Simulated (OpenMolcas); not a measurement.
**Hf³⁺ among point charges: CASSCF levels and susceptibility**

How does a field of 6 point charges split the states of Hf³⁺, and what χT follows?

Method: state-averaged CASSCF, spin-orbit coupling by RASSI with atomic mean-field integrals. Code: OpenMolcas 26.06.

1 further run of the same task is left out (it didn't finish).

## Step 1: The atom as given

```
Species                           : Hf³⁺ (hafnium, Z = 72, 69 electrons)
Basis                             : ANO-RCC-VDZP [7s6p4d2f1g], 68 functions
Scalar Hamiltonian                : DKH2, point nucleus
Inactive shells                   : 1s 2s 2p 3s 3p 3d 4s 4p 4d 4f 5s 5p
Active space                      : 1 electron in 5 orbitals (5d)
Some configurations of this space : 5d
Orbitals                          : optimised for each spin and parity, averaged over all roots
```

Outer shells as boxes (Hund's rule):

5d
```
5d [↑ ][  ][  ][  ][  ]
```

The ion sits among 6 point charges of -1.36 e arranged as a trigonal antiprism (D3d), 1.96 Å from the ion, with a polar angle of 50.9° against the regular 54.74°. The active orbitals were held to one l.

The work runs as a chain of OpenMolcas steps in one folder; each step below is one input file. Labels, J, g values, rates, χT and fits are worked out afterwards by a script from the matrices that RASSI stores. The input lists half of the charges; inversion (Group=XYZ) makes the rest.

## Step 2: GATEWAY and SEWARD: basis and integrals

Contents of a.inp:

```
&GATEWAY
Coord
1

Hf 0.0 0.0 0.0
Basis=ANO-RCC-VDZP
Group=XYZ
NoMove
AngMom=0.0 0.0 0.0
AMFI
XField
3 Angstrom 0
0.000000 1.521140 1.236015 -1.360000
1.317346 -0.760570 1.236015 -1.360000
1.317346 0.760570 -1.236015 -1.360000
&SEWARD
```

Run with:

```console
$ OMP_NUM_THREADS=1 MOLCAS_MEM=1689 MOLCAS_PROJECT=a pymolcas a.inp > a.log
```

Log:

```text
Basis set label: HF.ANO-RCC...7S6P4D2F1G.

      Electronic valence basis set:
      ------------------
      Associated Effective Charge  72.000000 au
      Associated Actual Charge     72.000000 au
      Nuclear Model: Point charge

      Shell  nPrim  nBasis  Cartesian Spherical Contaminant
         s      24       7        X
         p      21       6        X
         d      15       4                 X
         f      11       2                 X
         g       4       1                 X
                  Relativistic Douglas-Kroll-Hess integrals:
                    - DKH order of Hamiltonian: 2
                    - DKH order of Properties : 0
                  Atomic mean-field integrals
```

## Step 3: CASSCF: doublets of even parity, 5 roots

Contents of a.inp:

```
&RASSCF
FileOrb=start.orb
Symmetry=1
Spin=2
nActEl=1 0 0
Inactive=15 19
Ras2=5 0
CIRoot=5 5 1
SDav=5
CIMx=300
Iter=120 100
PrWF=0.3
OrbListing=Nothing
MaxOrb=0
SupSym
1
20 4 5 6 7 8 10 11 12 13 14 16 17 18 19 20 23 24 25 26 27
0
>>> COPY $Project.JobIph JOB001
```

start.orb holds the contracted functions of the basis, ordered by shell, or the orbitals of the step before.

Log, shortened:

```text
[...]
      Number of active orbitals                  5
[...]
      Spin quantum number                      0.5
[...]
      Active orbitals                            5   0
[...]
      Number of CSFs                             5
      Number of root(s) required                 5
[...]
      Convergence after  9 iterations
[...]
      Natural orbitals and occupation numbers for root  1
      sym 1:   0.000000   0.000000  -0.000000   0.000000   1.000000
      Natural orbitals and occupation numbers for root  2
      sym 1:  -0.000000   0.000000   0.000000   1.000000  -0.000000
      Natural orbitals and occupation numbers for root  3
      sym 1:   0.000000  -0.000000   1.000000   0.000000   0.000000
::    RASSCF root number  1 Total energy: -15069.20150233
::    RASSCF root number  2 Total energy: -15069.20150232
::    RASSCF root number  3 Total energy: -15069.17335209
::    RASSCF root number  4 Total energy: -15069.07691577
::    RASSCF root number  5 Total energy: -15069.07691576
```

## Step 4: RASSI: spin-orbit coupling between the states

Contents of a.inp:

```
&RASSI
NrOfJobIphs=1 5
1 2 3 4 5
IphNames
JOB001
EJob
SpinOrbit
DIPRint=1.0
SOCoupling=1000.0
Subsets=2
Property=9
'ANGMOM' 1 'ANGMOM' 2 'ANGMOM' 3 'MLTPL  1' 1 'MLTPL  1' 2 'MLTPL  1' 3
'AMFI' 1 'AMFI' 2 'AMFI' 3
SOProperty=3
'ANGMOM' 1 'ANGMOM' 2 'ANGMOM' 3
```

Log, shortened:

```text
SPIN-FREE ENERGIES:
  (Shifted by EMIN (a.u.) =     -15069.2015023341)
 SF State       Relative EMIN(au)   Rel lowest level(eV)    D:o, cm**(-1)      L_eff
     1             0.0000000000        0.0000000000              0.0000         2.0
     2             0.0000000102        0.0000002785              0.0022         2.0
     3             0.0281502472        0.7660072488           6178.2651         2.0
     4             0.1245865597        3.3901729982          27343.5893         2.0
     5             0.1245865707        3.3901732963          27343.5917         2.0
     Dipole printing threshold changed to   1.00000000E+00
Eigenvalues of complex Hamiltonian:
   -----------------------------------
  (Shifted by EMIN (a.u.) =     -15069.2015023341)
 SO State       Relative EMIN(au)   Rel lowest level(eV)    D:o, cm**(-1)     J-value
     1            -0.0052547823        0.0000000000              0.0000         1.2
     2            -0.0052547823        0.0000000000              0.0000         1.2
     3             0.0036537119        0.2424124761           1955.1885         1.3
     4             0.0036537119        0.2424124761           1955.1885         1.3
     5             0.0279896418        0.9046268655           7296.3077         2.1
     6             0.0279896418        0.9046268655           7296.3077         2.1
     7             0.1238176606        3.5122400958          28328.1268         1.8
     8             0.1238176606        3.5122400958          28328.1268         1.8
     9             0.1271171558        3.6020239356          29052.2823         1.8
    10             0.1271171558        3.6020239356          29052.2823         1.8
Weights of the five most important spin-orbit-free states for each spin-orbit state.
[...]
```

Time for these steps: 2.9 s (1 thread of Arm Neoverse N1, shared host).

Spin-free states, with their symmetry labels:

| state | degeneracy | E (cm-1) | free-ion L (%) |
| --- | --- | --- | --- |
| 2E | 2 | 0 | D (100) |
| 2A1 | 1 | 6178 | D (100) |
| 2E | 2 | 27344 | D (100) |

With spin-orbit coupling:

```csv
E (cm-1),Degeneracy,Label,2S+1,g
0.0,2,E3/2,2,0.00 0.00 0.98
1955,2,E1/2,2,0.35 0.35 4.30
7296,2,E1/2,2,1.71 1.94 1.94
28328,2,E1/2,2,0.41 0.41 1.41
29052,2,E3/2,2,0.00 0.00 2.94
```

Principal g values are given for doublets only; a zero marks a field direction without first-order Zeeman splitting.

Powder χT (cm³ K/mol): 0.03 at 2 K, 0.03 at 5 K, 0.03 at 10 K, 0.03 at 20 K, 0.04 at 50 K, 0.05 at 100 K, 0.05 at 150 K, 0.06 at 200 K, 0.07 at 250 K, 0.08 at 300 K.

Orbitals of the lowest block (energies include the constant potential of the surroundings):

| shell | space | energy (hartree) | mean occupation | ⟨r²⟩ (bohr²) |
| --- | --- | --- | --- | --- |
| 1s | inactive | -2408.4580 | 2.000 | 0.000463 |
| 2s | inactive | -416.2058 | 2.000 | 0.00755 |
| 2p | inactive | -366.5587 | 6.000 | 0.00621 |
| 3s | inactive | -96.1294 | 2.000 | 0.0495 |
| 3p | inactive | -80.9225 | 6.000 | 0.0500 |
| 3d | inactive | -62.2551 | 10.000 | 0.0419 |
| 4s | inactive | -19.5610 | 2.000 | 0.248 |
| 4p | inactive | -14.4531 | 6.000 | 0.281 |
| 4d | inactive | -7.5984 | 10.000 | 0.334 |
| 4f | inactive | 0.0114 | 14.000 | 0.553 |
| 5s | inactive | -1.7745 | 2.000 | 1.49 |
| 5p | inactive | -0.4233 | 6.000 | 2.00 |
| 5d | RAS2 |  | 1.000 | 6.27 |

## Step 5: What came out

| quantity | value |
| --- | --- |
| method | CASSCF |
| spin-free ground state | 2E, 2-fold in its orbital part |
| first state of the same spin within the active space | 2A1 at 6180 cm⁻¹ |
| lowest level | 2-fold E3/2, g = 0.00, 0.00, 0.98 |
| next level | 1955.2 cm⁻¹ |
| χT at 300 K | 0.08 cm³ K/mol |
| effective moment at 300 K | 0.80 μB |

What this shows: The spin-free ground state (2E) comes to 100 % from free-ion D terms and keeps the highest spin of the shell. χT at 300 K is 0.08, against 0.38 cm³ K/mol for the spin alone, so orbital moment lowers it. The field of point charges can differ much from that of real complexes. Point charges carry no covalency, so the field is a model and not that of real ligands.
